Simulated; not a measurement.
# TiVH4: one candidate structure, part 2 of 3

Aim: relax TiVH4 from this start, structure listed in a database for this formula (R-3m, No. 166), and see where it ends.

DFT PBEsol, scalar-relativistic, plane waves, PAW. The steps go on from the part before.

## (3) Full relaxation

Input file input.yaml:

```yaml
crystal:
  lattice:
    - [1.5215097685, 0.8784440744, 4.9658345861]
    - [-1.5215097685, 0.8784440744, 4.9658345861]
    - [0.0, -1.7568881489, 4.9658345861]
  atoms:
    - { symbol: Ti, position: [0.0, 0.0, 0.0] }
    - { symbol: V, position: [0.5, 0.5, 0.5] }
    - { symbol: H, position: [0.62140846, 0.62140846, 0.62140846] }
    - { symbol: H, position: [0.12833098, 0.12833098, 0.12833098] }
    - { symbol: H, position: [0.87166902, 0.87166902, 0.87166902] }
    - { symbol: H, position: [0.37859154, 0.37859154, 0.37859154] }
basis:
  ecutwfc: 420
kpoints:
  mp_grid: { grid: [12, 12, 12] }
hamiltonian:
  xc: pbesol
scf:
  occupations: { method: gaussian, width: 0.1 }
output:
  forces: true
  stress: true
  eigenvalues: true
relax:
  adjacent_minimum: "off"
  f_tol: 0.01
  max_steps: 80
  cell: { stress_tol: 0.05 }
```

Run with:

```console
dft run input.yaml --threads 1 --pin off --max-ram 2560MiB --backend cpu --events-out ev --progress --plain --runs-dir out
```

The program printed:

```text
Warning: RAYON_NUM_THREADS=1 ignored (pool sized by the plan → 1); use --threads N
basis.fft_grid_basis auto: the FFT boxes are laid along the combinations [[1, 0, -1], [0, 1, -1], [0, 0, 1]] of the cell's own vectors, 3.043, 3.043 and 5.267 Å long. The dense box has 24×24×36 points. Along the cell's own vectors, as sized, it would have 36×36×36, 2.25 times as many. Of the 12 symmetry operations that the crystal satisfies within crystal.symmetry.tolerance (time reversal apart; of a slab, those that keep its plane) the dense box along the cell's own vectors carries 12, and the one as laid loses 8 of those. basis.fft_grid_basis: typed keeps the cell's own vectors: state it where this run's energies or levels are differenced outside the engine with another run's, or held beside a run that keeps those vectors.
Engine: dft, aarch64-unknown-linux-gnu
Pseudopotentials: kind: paw
Pseudopotential: Ti, paw, valence charge 12, recommended cutoff 420 eV (normal), Ti.paw
Pseudopotential: V, paw, valence charge 13, recommended cutoff 420 eV (normal), V.paw
Pseudopotential: H, paw, valence charge 1, recommended cutoff 420 eV (normal), H.paw
Functional definition: PBEsol
  exchange = pbesol_x
  correlation = pbesol_c
Crystal: 6 atoms, lattice volume = 39.823 Å³
Basis set: ecut = 420 eV, 779 PW (Γ), FFT grids on a1−a3, a2−a3, a3, exchange–correlation on 48×48×72 points (8 copies of the dense FFT grid, shifted against one another)
Bands: 21, of which v1, the nominal top of the filled ones, is band 15 counted from 1 (14 counted from 0)
Symmetry: 12 space group operations
Space group: R-3m (ITA 166), of the structure as read, at distance tolerance 3.4e-5 Å
k-points: 189 of 1728
Non-local potential: Ti, projectors of the file, l = 0: 3, l = 1: 2, l = 2: 3, l = 3: 1
Non-local potential: V, projectors of the file, l = 0: 3, l = 1: 2, l = 2: 3, l = 3: 1
Non-local potential: H, projectors of the file, l = 0: 2, l = 1: 1
PAW form: soft (Blöchl's): semilocal exchange-correlation on the pseudo side does not see the compensation charge
PAW frozen core: Ti, regenerated for the run's functional, and the local potential with it (the file was generated under x = pbe(κ = 0.804, μ = 0.2195149727645171), c = pbe(β = 0.06672455060314922))
PAW frozen core: V, regenerated for the run's functional, and the local potential with it (the file was generated under x = pbe(κ = 0.804, μ = 0.2195149727645171), c = pbe(β = 0.06672455060314922))
PAW one-centre angular grid: Ti, 590 points (default); XC on 64 Gauss nodes
PAW one-centre angular grid: V, 590 points (default); XC on 64 Gauss nodes
PAW one-centre angular grid: H, 110 points (default); XC on 64 Gauss nodes
Initial density: superposition of atomic densities (neutral atoms: chi_scale 0, normalization atom), corrected by the library's trained network
Initial wavefunctions: pseudopotential atomic-orbital guess
Functional: x = pbesol(κ = 0.804, μ = 0.12345679012345678), c = pbesol(β = 0.046)
SCF iter   1: F=—  HF=-5424.305579 eV  |F-HF|=—  |Δ(HF+E_count)|=         —  Δρ=1.67e-2  dr2=1.79e-1  ethr=1.77e-3  ⟨swp⟩=4.3  Hψ=14344  notcnv=0
preconditioner: auto → Kerker (q_TF=auto, 2.588 Å⁻¹)  [metal: Δε(μ)=0.008 eV  Ē_g=6.375 eV  σ=0.100 eV  W_gap=0.04  n_scr=16 (ndim 8)  ℏωp=21.2 eV  f_vac=0.000  D(μ)=2.73/eV (n_scr^D=28)]
SCF iter   2: F=—  HF=-5424.295021 eV  |F-HF|=—  |Δ(HF+E_count)|=   1.06e-2  Δρ=8.86e-3  dr2=5.55e-2  ethr=6.16e-4  ⟨swp⟩=1.9  Hψ=5886  notcnv=0  defer=6
SCF iter   3: F=—  HF=-5424.290046 eV  |F-HF|=—  |Δ(HF+E_count)|=   4.98e-3  Δρ=7.94e-4  dr2=3.36e-4  ethr=1.91e-4  ⟨swp⟩=1.1  Hψ=3789  notcnv=0  defer=8
SCF iter   4: F=—  HF=-5424.289982 eV  |F-HF|=—  |Δ(HF+E_count)|=   6.43e-5  Δρ=3.19e-4  dr2=2.96e-5  ethr=1.16e-6  ⟨swp⟩=2.4  Hψ=5636  notcnv=0  defer=8
SCF iter   5: F=—  HF=-5424.289965 eV  |F-HF|=—  |Δ(HF+E_count)|=   1.70e-5  Δρ=5.90e-5  dr2=1.23e-6  ethr=1.02e-7  ⟨swp⟩=2.0  Hψ=5007  notcnv=0  defer=12
SCF iter   6: F=—  HF=-5424.289965 eV  |F-HF|=—  |Δ(HF+E_count)|=   1.02e-7  Δρ=2.29e-5  dr2=3.10e-7  ethr=3.45e-10  ⟨swp⟩=7.0  Hψ=15834  notcnv=0
SCF iter   7: F=-5424.289965 eV  HF=-5424.289965 eV  |F-HF|=6.92e-9  |Δ(HF+E_count)|=   3.69e-8  Δρ=5.88e-6  dr2=1.24e-8  ethr=3.45e-10  ⟨swp⟩=3.7  Hψ=10688  notcnv=0
SCF 1 converged in 7 iterations: F = -5424.289965 eV  dr2 = 1.24e-8
relax step   1: F+E_penalty+E_count = -5424.28996479 eV  Δ(F+E_penalty+E_count) = +0.000e0 eV  max|allowed force component| = 9.499e-3 eV/Å  Δτ_max = 0.0000 Å  P = -3.694 GPa  Ω = 39.823 Å³  (7 SCF iters, dr2 threshold 1.00e-7 eV, accepted)
Crystal: 6 atoms, lattice volume = 38.714 Å³
Basis set: ecut = 420 eV, 707 PW (Γ), FFT grids on a1−a3, a2−a3, a3, exchange–correlation on 48×48×72 points (8 copies of the dense FFT grid, shifted against one another)
Initial density: handed on by an earlier stage of this run
Initial wavefunctions: those handed on with the density
iter 1 solved again at ethr=7.13e-5 eV; its pass at ethr=3.10e-3 eV (dr2=2.07e-2 eV) is discarded
SCF iter   1: F=—  HF=-5424.304456 eV  |F-HF|=—  |Δ(HF+E_count)|=         —  Δρ=6.15e-3  dr2=2.02e-2  ethr=7.13e-5  ⟨swp⟩=1.0  Hψ=21167  notcnv=0
preconditioner: auto → Kerker (q_TF=auto, 2.600 Å⁻¹)  [metal: Δε(μ)=0.004 eV  Ē_g=6.588 eV  σ=0.100 eV  W_gap=0.02  n_scr=16 (ndim 8)  ℏωp=21.5 eV  f_vac=0.000  D(μ)=2.73/eV (n_scr^D=28)]
SCF iter   2: F=—  HF=-5424.302238 eV  |F-HF|=—  |Δ(HF+E_count)|=   2.22e-3  Δρ=2.86e-3  dr2=4.82e-3  ethr=6.96e-5  ⟨swp⟩=1.0  Hψ=3969  notcnv=0
SCF iter   3: F=—  HF=-5424.301581 eV  |F-HF|=—  |Δ(HF+E_count)|=   6.57e-4  Δρ=4.50e-4  dr2=1.04e-4  ethr=1.66e-5  ⟨swp⟩=1.2  Hψ=4007  notcnv=0
SCF iter   4: F=—  HF=-5424.301554 eV  |F-HF|=—  |Δ(HF+E_count)|=   2.68e-5  Δρ=1.46e-4  dr2=7.49e-6  ethr=3.60e-7  ⟨swp⟩=2.2  Hψ=4896  notcnv=0
iter 5 did not close the SCF: its close was put off for the readings that it lacked (scf_convergence_deferred on its scf_iter line)
SCF iter   5: F=-5424.301553 eV  HF=-5424.301553 eV  |F-HF|=4.53e-8  |Δ(HF+E_count)|=   1.31e-6  Δρ=2.69e-5  dr2=2.48e-7  ethr=2.58e-8  ⟨swp⟩=2.1  Hψ=4594  notcnv=0
SCF iter   6: F=-5424.301553 eV  HF=-5424.301553 eV  |F-HF|=1.45e-8  |Δ(HF+E_count)|=   2.07e-8  Δρ=7.94e-6  dr2=2.98e-8  ethr=8.55e-10  ⟨swp⟩=2.1  Hψ=12160  notcnv=0
SCF 2 converged in 6 iterations: F = -5424.301553 eV  dr2 = 2.98e-8
relax step   2: F+E_penalty+E_count = -5424.30155271 eV  Δ(F+E_penalty+E_count) = -1.159e-2 eV  max|allowed force component| = 1.564e-2 eV/Å  Δτ_max = 0.0045 Å  P = +0.924 GPa  Ω = 38.714 Å³  energy of the carried Pulay correction = +1.618e-3 eV  (6 SCF iters, dr2 threshold 6.00e-7 eV, accepted)
Crystal: 6 atoms, lattice volume = 38.932 Å³
Basis set: ecut = 420 eV, 737 PW (Γ), FFT grids on a1−a3, a2−a3, a3, exchange–correlation on 48×48×72 points (8 copies of the dense FFT grid, shifted against one another)
iter 1 solved again at ethr=5.27e-6 eV; its pass at ethr=3.10e-3 eV (dr2=1.53e-3 eV) is discarded
SCF iter   1: F=—  HF=-5424.302087 eV  |F-HF|=—  |Δ(HF+E_count)|=         —  Δρ=1.54e-3  dr2=1.55e-3  ethr=5.27e-6  ⟨swp⟩=1.0  Hψ=17585  notcnv=0
preconditioner: auto → Kerker (q_TF=auto, 2.598 Å⁻¹)  [metal: Δε(μ)=0.002 eV  Ē_g=6.516 eV  σ=0.100 eV  W_gap=0.01  n_scr=16 (ndim 8)  ℏωp=21.5 eV  f_vac=0.000  D(μ)=2.85/eV (n_scr^D=28)]
SCF iter   2: F=—  HF=-5424.301971 eV  |F-HF|=—  |Δ(HF+E_count)|=   1.15e-4  Δρ=7.52e-4  dr2=4.17e-4  ethr=5.27e-6  ⟨swp⟩=1.0  Hψ=3969  notcnv=0
SCF iter   3: F=—  HF=-5424.301914 eV  |F-HF|=—  |Δ(HF+E_count)|=   5.75e-5  Δρ=9.73e-5  dr2=6.84e-6  ethr=1.44e-6  ⟨swp⟩=1.0  Hψ=3969  notcnv=0
iter 4 did not close the SCF: its close was put off for the readings that it lacked (scf_convergence_deferred on its scf_iter line)
SCF iter   4: F=-5424.301913 eV  HF=-5424.301913 eV  |F-HF|=1.61e-7  |Δ(HF+E_count)|=   8.09e-7  Δρ=3.21e-5  dr2=3.38e-7  ethr=2.36e-8  ⟨swp⟩=1.6  Hψ=4334  notcnv=0
iter 5 did not close the SCF: its close was put off for the readings that it lacked (scf_convergence_deferred on its scf_iter line)
SCF iter   5: F=-5424.301913 eV  HF=-5424.301913 eV  |F-HF|=3.09e-9  |Δ(HF+E_count)|=   5.71e-8  Δρ=5.76e-6  dr2=1.25e-8  ethr=1.17e-9  ⟨swp⟩=2.1  Hψ=4769  notcnv=0
SCF iter   6: F=-5424.301913 eV  HF=-5424.301913 eV  |F-HF|=9.91e-10  |Δ(HF+E_count)|=   1.25e-9  Δρ=1.70e-6  dr2=1.60e-9  ethr=4.30e-11  ⟨swp⟩=1.1  Hψ=10743  notcnv=0
SCF 3 converged in 6 iterations: F = -5424.301913 eV  dr2 = 1.60e-9
relax step   3: F+E_penalty+E_count = -5424.30191268 eV  Δ(F+E_penalty+E_count) = -3.600e-4 eV  max|allowed force component| = 3.379e-3 eV/Å  Δτ_max = 0.0022 Å  P = -0.032 GPa  Ω = 38.932 Å³  energy of the carried Pulay correction = +1.297e-3 eV  (6 SCF iters, dr2 threshold 6.00e-7 eV, accepted)
Initial wavefunctions: pseudopotential atomic-orbital guess (no wavefunctions were taken with the density)
iter 1 solved again at ethr=1.50e-8 eV; its pass at ethr=3.10e-3 eV (dr2=4.34e-6 eV) is discarded
SCF iter   1: F=—  HF=-5424.300697 eV  |F-HF|=—  |Δ(HF+E_count)|=         —  Δρ=7.84e-5  dr2=2.57e-7  ethr=1.50e-8  ⟨swp⟩=3.0  Hψ=25159  notcnv=0
preconditioner: auto → Kerker (q_TF=auto, 2.598 Å⁻¹)  [metal: Δε(μ)=0.004 eV  Ē_g=6.523 eV  σ=0.100 eV  W_gap=0.02  n_scr=16 (ndim 8)  ℏωp=21.5 eV  f_vac=0.000  D(μ)=2.82/eV (n_scr^D=28)]
SCF iter   2: F=—  HF=-5424.300686 eV  |F-HF|=—  |Δ(HF+E_count)|=   1.11e-5  Δρ=4.20e-5  dr2=7.44e-8  ethr=8.86e-10  ⟨swp⟩=2.3  Hψ=5457  notcnv=0
SCF iter   3: F=—  HF=-5424.300686 eV  |F-HF|=—  |Δ(HF+E_count)|=   1.92e-7  Δρ=3.78e-6  dr2=9.94e-10  ethr=2.57e-10  ⟨swp⟩=2.0  Hψ=4723  notcnv=0
SCF iter   4: F=—  HF=-5424.300686 eV  |F-HF|=—  |Δ(HF+E_count)|=  9.62e-10  Δρ=4.53e-7  dr2=9.27e-11  ethr=3.43e-12  ⟨swp⟩=2.0  Hψ=6370  notcnv=0
iter 5 did not close the SCF: its close was put off for the readings that it lacked (scf_convergence_deferred on its scf_iter line)
SCF iter   5: F=-5424.300686 eV  HF=-5424.300686 eV  |F-HF|=1.46e-11  |Δ(HF+E_count)|=  5.82e-11  Δρ=1.98e-7  dr2=2.04e-11  ethr=1.00e-12  ⟨swp⟩=1.0  Hψ=3969  notcnv=0
SCF iter   6: F=-5424.300686 eV  HF=-5424.300686 eV  |F-HF|=9.09e-13  |Δ(HF+E_count)|=    0.00e0  Δρ=3.01e-8  dr2=3.21e-13  ethr=1.00e-12  ⟨swp⟩=2.0  Hψ=11276  notcnv=0
SCF 4 converged in 6 iterations: F = -5424.300686 eV  dr2 = 3.21e-13
relax step   4: F+E_penalty+E_count = -5424.30068604 eV  Δ(F+E_penalty+E_count) = +1.227e-3 eV  max|allowed force component| = 3.391e-3 eV/Å  Δτ_max = 0.0000 Å  P = -0.049 GPa  Ω = 38.932 Å³  stress off target by 6.49e-2 GPa  SCF on the basis re-selected at this cell (its energy is not comparable with the rows above)  (6 SCF iters)
basis re-selected at this cell: Δ(F+E_penalty+E_count) = +1.227e-3 eV, ΔP = -0.017 GPa vs the last step (what re-selecting the basis moved, of the pressure what is left beyond the Pulay correction that the steps carried, after the strain that the cell walked since its last selection, with what the two solves' SCF thresholds leave and, on support functions, any second-order correction that the steps lacked; it is no measure of the basis error at this ecutwfc). This SCF's stress stands 6.49e-2 GPa from its target on what of the cell is left free (relax.cell.stress_tol is 5.00e-2 GPa) and its largest allowed force component is 3.39e-3 eV/Å (relax.f_tol is 1.00e-2 eV/Å): not within both, so this SCF does not close the relaxation
Crystal: 6 atoms, lattice volume = 38.922 Å³
iter 1 solved again at ethr=1.23e-8 eV; its pass at ethr=3.10e-3 eV (dr2=3.56e-6 eV) is discarded
SCF iter   1: F=—  HF=-5424.300719 eV  |F-HF|=—  |Δ(HF+E_count)|=         —  Δρ=8.06e-5  dr2=3.68e-6  ethr=1.23e-8  ⟨swp⟩=2.3  Hψ=19178  notcnv=0
preconditioner: auto → Kerker (q_TF=auto, 2.598 Å⁻¹)  [metal: Δε(μ)=0.004 eV  Ē_g=6.524 eV  σ=0.100 eV  W_gap=0.02  n_scr=16 (ndim 8)  ℏωp=21.5 eV  f_vac=0.000  D(μ)=2.82/eV (n_scr^D=28)]
SCF iter   2: F=—  HF=-5424.300707 eV  |F-HF|=—  |Δ(HF+E_count)|=   1.22e-5  Δρ=4.68e-5  dr2=1.37e-6  ethr=1.23e-8  ⟨swp⟩=1.0  Hψ=3970  notcnv=0
SCF iter   3: F=—  HF=-5424.300707 eV  |F-HF|=—  |Δ(HF+E_count)|=   1.90e-7  Δρ=5.61e-6  dr2=1.25e-8  ethr=4.72e-9  ⟨swp⟩=1.1  Hψ=3986  notcnv=0
iter 4 did not close the SCF: its close was put off for the readings that it lacked (scf_convergence_deferred on its scf_iter line)
SCF iter   4: F=-5424.300707 eV  HF=-5424.300707 eV  |F-HF|=3.24e-10  |Δ(HF+E_count)|=   6.46e-9  Δρ=2.11e-6  dr2=1.39e-9  ethr=4.31e-11  ⟨swp⟩=2.0  Hψ=6339  notcnv=0
iter 5 did not close the SCF: its close was put off for the readings that it lacked (scf_convergence_deferred on its scf_iter line)
SCF iter   5: F=-5424.300707 eV  HF=-5424.300707 eV  |F-HF|=8.82e-11  |Δ(HF+E_count)|=  4.00e-11  Δρ=5.49e-7  dr2=1.22e-10  ethr=4.78e-12  ⟨swp⟩=2.0  Hψ=4900  notcnv=0
SCF iter   6: F=-5424.300707 eV  HF=-5424.300707 eV  |F-HF|=5.46e-12  |Δ(HF+E_count)|=  7.28e-12  Δρ=1.07e-7  dr2=6.39e-12  ethr=1.00e-12  ⟨swp⟩=1.5  Hψ=8806  notcnv=0
SCF 5 converged in 6 iterations: F = -5424.300707 eV  dr2 = 6.39e-12
relax step   5: F+E_penalty+E_count = -5424.30070679 eV  Δ(F+E_penalty+E_count) = -2.075e-5 eV  max|allowed force component| = 9.316e-4 eV/Å  Δτ_max = 0.0005 Å  P = -0.005 GPa  Ω = 38.922 Å³  energy of the carried Pulay correction = +1.509e-5 eV  (6 SCF iters, dr2 threshold 1.05e-8 eV, accepted)
iter 1 solved again at ethr=1.33e-8 eV; its pass at ethr=3.10e-3 eV (dr2=3.86e-6 eV) is discarded
SCF iter   1: F=—  HF=-5424.300705 eV  |F-HF|=—  |Δ(HF+E_count)|=         —  Δρ=1.35e-6  dr2=2.18e-10  ethr=1.33e-8  ⟨swp⟩=3.0  Hψ=25161  notcnv=0
preconditioner: auto → Kerker (q_TF=auto, 2.598 Å⁻¹)  [metal: Δε(μ)=0.007 eV  Ē_g=6.525 eV  σ=0.100 eV  W_gap=0.04  n_scr=16 (ndim 8)  ℏωp=21.5 eV  f_vac=0.000  D(μ)=2.82/eV (n_scr^D=28)]
SCF iter   2: F=—  HF=-5424.300694 eV  |F-HF|=—  |Δ(HF+E_count)|=   1.06e-5  Δρ=6.41e-7  dr2=3.02e-11  ethr=1.00e-12  ⟨swp⟩=3.1  Hψ=7699  notcnv=0
iter 3 did not close the SCF: its close was put off for the readings that it lacked (scf_convergence_deferred on its scf_iter line)
SCF iter   3: F=-5424.300694 eV  HF=-5424.300694 eV  |F-HF|=1.73e-11  |Δ(HF+E_count)|=  2.91e-11  Δρ=4.09e-7  dr2=1.18e-11  ethr=1.00e-12  ⟨swp⟩=1.0  Hψ=3969  notcnv=0
iter 4 did not close the SCF: its close was put off for the readings that it lacked (scf_convergence_deferred on its scf_iter line)
SCF iter   4: F=-5424.300694 eV  HF=-5424.300694 eV  |F-HF|=9.09e-13  |Δ(HF+E_count)|=  2.09e-11  Δρ=1.76e-8  dr2=8.33e-14  ethr=1.00e-12  ⟨swp⟩=1.0  Hψ=3969  notcnv=0
iter 5 did not close the SCF: its close was put off for the readings that it lacked (scf_convergence_deferred on its scf_iter line)
SCF iter   5: F=-5424.300694 eV  HF=-5424.300694 eV  |F-HF|=0.00e0  |Δ(HF+E_count)|=  9.09e-13  Δρ=6.89e-9  dr2=1.38e-14  ethr=1.00e-12  ⟨swp⟩=1.0  Hψ=3969  notcnv=0
iter 6 did not close the SCF: its close was put off for the readings that it lacked (scf_convergence_deferred on its scf_iter line)
SCF iter   6: F=-5424.300694 eV  HF=-5424.300694 eV  |F-HF|=1.82e-12  |Δ(HF+E_count)|=  1.82e-12  Δρ=2.24e-9  dr2=1.33e-15  ethr=1.00e-12  ⟨swp⟩=1.0  Hψ=3969  notcnv=0
SCF iter   7: F=-5424.300694 eV  HF=-5424.300694 eV  |F-HF|=1.82e-12  |Δ(HF+E_count)|=  1.82e-12  Δρ=6.72e-10  dr2=9.21e-17  ethr=1.00e-12  ⟨swp⟩=1.0  Hψ=8694  notcnv=0
SCF 6 converged in 7 iterations: F = -5424.300694 eV  dr2 = 9.21e-17
relax step   6: F+E_penalty+E_count = -5424.30069449 eV  Δ(F+E_penalty+E_count) = +1.230e-5 eV  max|allowed force component| = 9.301e-4 eV/Å  Δτ_max = 0.0000 Å  P = -0.005 GPa  Ω = 38.922 Å³  stress off target by 1.03e-2 GPa  SCF on the basis re-selected at this cell (its energy is not comparable with the rows above)  (7 SCF iters)
basis re-selected at this cell: Δ(F+E_penalty+E_count) = +1.230e-5 eV, ΔP = -0.000 GPa vs the last step (what re-selecting the basis moved, of the pressure what is left beyond the Pulay correction that the steps carried, after the strain that the cell walked since its last selection, with what the two solves' SCF thresholds leave and, on support functions, any second-order correction that the steps lacked; it is no measure of the basis error at this ecutwfc). This SCF's stress stands 1.03e-2 GPa from its target on what of the cell is left free (relax.cell.stress_tol is 5.00e-2 GPa) and its largest allowed force component is 9.30e-4 eV/Å (relax.f_tol is 1.00e-2 eV/Å): within both
SCF converged after 7 iterations
Free energy (F): -5424.300694 eV
Harris-Foulkes:  -5424.300694 eV  (|F-HF|=1.82e-12)
Internal energy: -5424.286586 eV  (E = F + TS)
E sigma→0 (E₀):  -5424.293640 eV
Entropy (-TS):   -0.014109 eV (-2.351 meV/atom)
Fermi energy:    13.141008 eV
--- Per-component energies (eV) ---
  E_band       = -345.106518
  E_kinetic    = 670.769166
  E_local      = -1920.592357  (includes V_loc(G=0)·N_el)
  E_nonlocal   = -29.503648
  E_hartree    = 821.763485
  E_xc         = -265.567199
  E_vxc        = -337.887791  (∫ρ·V_xc dr)
  E_paw        = -2111.562064  (= ΣΔE_a)
  E_vpaw       = -371.414270  (= ΣTr[D̂ρ^β])
  E_aug_tail   = -0.004587  (compensation charges beyond the density's cutoff)
  E_ewald      = -2589.878445
  E_core_change = 0.289063  (= ΣΔE_core)
  E_smearing   = -0.014109  (= −TS)
  E_closure    = -0.000000  (closes the sum)
  Σ components = -5424.300694   (vs F -5424.300694, Δ=0.00e0)
--- Forces (eV/Å), atoms counted from 1 ---
  atom   1  Ti     0.00000000     0.00000000     0.00000000
  atom   2  V     -0.00000000     0.00000000     0.00000000
  atom   3  H     -0.00000000     0.00000000    -0.00060362
  atom   4  H      0.00000000    -0.00000000     0.00093011
  atom   5  H      0.00000000     0.00000000    -0.00093011
  atom   6  H      0.00000000    -0.00000000     0.00060362
  max |Σ_I F_I| component: 2.17e-19 eV/Å
--- Stress (GPa, compression-positive) ---
       -0.010279       0.000000       0.000000
        0.000000      -0.010279      -0.000000
        0.000000      -0.000000       0.004145
  P = ⅓ Tr σ = -0.0055 GPa (-0.055 kbar)
--- Band table (eV; the first three rows and the last of 189) ---
  k-point 0: bands = ["-51.0557", "-43.5557", "-25.0471", "-24.9250", "-24.9250", "-19.9892", "-19.7496", "-19.7496", "1.9963", "5.4841", "7.8015", "12.3307", "12.3307", "12.5364", "12.8322", "12.8322", "14.2759", "14.3711", "14.3711", "15.4638", "15.4638"]
  k-point 1: bands = ["-51.0535", "-43.5515", "-25.0440", "-24.9430", "-24.9288", "-19.9852", "-19.7807", "-19.7561", "2.1673", "5.6140", "7.7539", "11.5841", "12.4259", "12.4621", "12.6195", "12.9192", "14.2847", "14.4059", "15.1908", "15.3998", "15.6447"]
  k-point 2: bands = ["-51.0475", "-43.5402", "-25.0357", "-24.9920", "-24.9395", "-19.9742", "-19.8651", "-19.7738", "2.6642", "5.9621", "7.6435", "10.3504", "11.9244", "12.6792", "12.8079", "13.1565", "14.0352", "14.5412", "15.2255", "15.8033", "16.8778"]
  k-point 188: bands = ["-51.0556", "-43.5560", "-25.0398", "-24.9249", "-24.9249", "-20.0045", "-19.7498", "-19.7498", "3.3059", "3.7455", "8.8762", "9.5712", "12.5076", "12.5076", "13.2981", "13.2981", "13.9326", "13.9326", "14.9639", "14.9639", "17.9592"]
--- Relaxed structure (4 steps of the walk, 4 accepted, 2 SCFs on fresh bases) ---
  F+E_penalty+E_count = -5424.30069449 eV   max|allowed force component| = 9.301e-4 eV/Å   (the final SCF, on the basis selected at the relaxed cell)
  cell:  # Å, volume = 38.9217 Å³
    - [1.5083981545119118, 0.8708740805360136, 4.938205921312608]
    - [-1.5083981545119118, 0.8708740805360136, 4.938205921312608]
    - [2.4314014040224775e-33, -1.7417481611217478, 4.938205921303839]
  atoms:
    - { symbol: Ti, position: [-1.940731709307967e-20, -1.9407317093079612e-20, -1.9407317092433778e-20] }
    - { symbol: V, position: [0.5, 0.5, 0.5000000000000001] }
    - { symbol: H, position: [0.6211785388570943, 0.6211785388570943, 0.6211785388570944] }
    - { symbol: H, position: [0.12816231900548636, 0.12816231900548636, 0.12816231900548636] }
    - { symbol: H, position: [0.8718376809945135, 0.8718376809945135, 0.8718376809945138] }
    - { symbol: H, position: [0.37882146114290577, 0.37882146114290577, 0.3788214611429058] }
```

Run time: 42 s. Hardware: 1 thread of Arm Neoverse V2, shared host; peak memory 0.46 GiB.

The steps of the relaxation:

```csv
step,E - E(step 1) (eV/cell),largest force component (eV/Å),pressure (GPa),volume (Å³)
1,0.0000,0.0095,-3.69,39.82
2,-0.0116,0.0156,0.92,38.71
3,-0.0119,0.0034,-0.03,38.93
4,-0.0107,0.0034,-0.05,38.93
5,-0.0107,0.0009,-0.01,38.92
6,-0.0107,0.0009,-0.01,38.92
```

Step 1 is the start. Steps 4, 6 each repeat the geometry before them on a plane-wave basis chosen anew, so the energy can jump there without any move.

Lengths and angles in the start's conventional setting:

|  | before | after | change |
| --- | --- | --- | --- |
| a (Å) | 3.043 | 3.017 | -0.9 % |
| b (Å) | 3.043 | 3.017 | -0.9 % |
| c (Å) | 14.898 | 14.815 | -0.6 % |
| volume (Å³/atom) | 6.64 | 6.49 | -2.3 % |
| shortest distance (Å) | 1.809 | 1.795 | -0.7 % |
| space group (0.01 Å) | R-3m | R-3m | same |

Forces and stress were held to the start's 12 operations: a distortion of lower symmetry was not tested.

(Part 2 of 3 ends here.)
